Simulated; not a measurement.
**CH₄F₂OSi: reading failed and doubtful runs**

Aim: try 3 inputs for CH₄F₂OSi as typed, read how each ends, and find what has to change.

Method: the settings change from run to run; program: unnamed code, Gaussian basis.

## Step 1: The geometry

An earlier PBE0-D4 in a triple-zeta def2 set relaxation fixed the geometry.

SMILES `C[Si](O)(F)F`, 9 atoms, charge 0, spin multiplicity 1.

Atoms are counted from 1 here; the program's logs count them from 0.

Bond lengths: C1–Si2 1.831 Å, C1–H6 1.092 Å, C1–H7 1.092 Å, C1–H8 1.092 Å, Si2–O3 1.621 Å, Si2–F4 1.590 Å, Si2–F5 1.590 Å, O3–H9 0.958 Å. Angles: Si2–C1–H6 110.5°, Si2–C1–H7 110.5°, Si2–C1–H8 110.6°, H6–C1–H7 108.3°, H6–C1–H8 108.4°, H7–C1–H8 108.4°, C1–Si2–O3 109.9°, C1–Si2–F4 111.2°, C1–Si2–F5 111.2°, O3–Si2–F4 110.0°, O3–Si2–F5 110.0°, F4–Si2–F5 104.6°, Si2–O3–H9 119.7°.

## Step 2: Try 1

in.yaml reads:

```yaml
crystal:
  periodic: [false, false, false]
  atoms:
    - {symbol: C, position_ang: [-1.189366, 0.338851, -0.162218]}
    - {symbol: Si, position_ang: [0.580149, -0.130659, -0.192539]}
    - {symbol: O, position_ang: [1.083436, -0.479889, 1.307965]}
    - {symbol: F, position_ang: [0.827394, -1.374009, -1.151860]}
    - {symbol: F, position_ang: [1.471942, 1.032712, -0.807868]}
    - {symbol: H, position_ang: [-1.795548, -0.480127, 0.229618]}
    - {symbol: H, position_ang: [-1.342063, 1.213251, 0.473252]}
    - {symbol: H, position_ang: [-1.540115, 0.577495, -1.168093]}
    - {symbol: H, position_ang: [1.992671, -0.743924, 1.454744]}
basis:
  gaussian: {orbitals: def2-TZVP}
magnetization: {spin_polarized: true, initial_magnetization: 1}
hamiltonian: {xc: {name: B97}}
accuracy: high
```

Started as:

```
dft run in.yaml --threads 4 --pin off --events-out ev --progress --plain --max-ram 10444MiB
```

Standard output:

```text
Error: a molecule whose nuclei and cores have a total charge of 50 cannot have a net charge of 0 together with 1 unpaired electrons
```

Run time: 0.05 s. Hardware: 4 threads of AMD EPYC 7B13, shared host.

What is wrong: The program refused the input. The number of unpaired electrons doesn't fit the electron count. Cure: make charge and initial_magnetization agree: an even electron count takes an even number of unpaired electrons.

## Step 3: Try 2

in.yaml reads:

```yaml
crystal:
  periodic: [false, false, false]
  atoms:
    - {symbol: C, position_ang: [-1.189366, 0.338851, -0.162218]}
    - {symbol: Si, position_ang: [0.580149, -0.130659, -0.192539]}
    - {symbol: O, position_ang: [1.083436, -0.479889, 1.307965]}
    - {symbol: F, position_ang: [0.827394, -1.374009, -1.151860]}
    - {symbol: F, position_ang: [1.471942, 1.032712, -0.807868]}
    - {symbol: H, position_ang: [-1.795548, -0.480127, 0.229618]}
    - {symbol: H, position_ang: [-1.342063, 1.213251, 0.473252]}
    - {symbol: D, position_ang: [-1.540115, 0.577495, -1.168093]}
    - {symbol: H, position_ang: [1.992671, -0.743924, 1.454744]}
basis:
  gaussian: {orbitals: aug-pcseg-2}
hamiltonian: {xc: {name: r2SCAN0}}
```

The command is unchanged.

Standard output:

```text
Error: YAML parse error: error: line 11 column 16: `D` is not an element symbol (H … Og, case-exact)
  --> <input>:11:16
   |
 9 |     - {symbol: H, position_ang: [-1.795548, -0.480127, 0.229618]}
10 |     - {symbol: H, position_ang: [-1.342063, 1.213251, 0.473252]}
11 |     - {symbol: D, position_ang: [-1.540115, 0.577495, -1.168093]}
   |                ^ `D` is not an element symbol (H … Og, case-exact)
12 |     - {symbol: H, position_ang: [1.992671, -0.743924, 1.454744]}
13 | basis:
   |
```

Wall time 0.05 s (4 threads of AMD EPYC 7B13, shared host).

What is wrong: Refused before any calculation. An element symbol is wrong. Cure: correct the symbol.

## Step 4: Try 3

in.yaml reads:

```yaml
crystal:
  periodic: [false, false, false]
  atoms:
    - {symbol: C, position_ang: [-1.189366, 0.338851, -0.162218]}
    - {symbol: Si, position_ang: [0.580149, -0.130659, -0.192539]}
    - {symbol: O, position_ang: [1.083436, -0.479889, 1.307965]}
    - {symbol: F, position_ang: [0.827394, -1.374009, -1.151860]}
    - {symbol: F, position_ang: [1.471942, 1.032712, -0.807868]}
    - {symbol: H, position_ang: [-1.795548, -0.480127, 0.229618]}
    - {symbol: H, position_ang: [-1.342063, 1.213251, 0.473252]}
    - {symbol: H, position_ang: [-1.540115, 0.577495, -1.168093]}
    - {symbol: H, position_ang: [1.992671, -0.743924, 1.454744]}
basis:
  gaussian: {orbitals: STO-3G, fitting: {mean_field: cc-pVTZ-jkfit}}
hamiltonian: {xc: {name: HF}}
correlation: {method: mp2, frozen_orbitals: {C: 9}}
scf: {lower_state_search: off}
output: {forces: true}
```

Same command.

Standard output:

```text
Functional definition: HF
  name "HF"
  cite "Fock, Z. Phys. 61, 126 (1930) doi:10.1007/BF01340294"
  parent pbe
  exchange = exact_x
  correlation = 0
these checks for a lower state are left out or cut short: starts, cluster_reference, orbital_swaps, neighbouring_geometries, increment
Error: "frozen_orbitals" has no count for Si
```

Run time: 0.05 s. Hardware: 4 threads of AMD EPYC 7B13, shared host.

Diagnosis: Refused before any calculation. Frozen orbitals are typed for one element alone, and the program wants a count for each. Fix: leave frozen_orbitals out, or give every element a count that its core really has.

## Step 5: Summary

```tsv
try	level	ended	cause	time
1	B97/def2-TZVP	refused	the number of unpaired electrons doesn't fit the electron count	0.05 s
2	r2SCAN0/aug-pcseg-2	refused	an element symbol is wrong	0.05 s
3	MP2/STO-3G	refused	frozen orbitals are typed for one element alone, and the program wants a count for each	0.05 s
```

3 refused. A refusal costs next to no computing time.
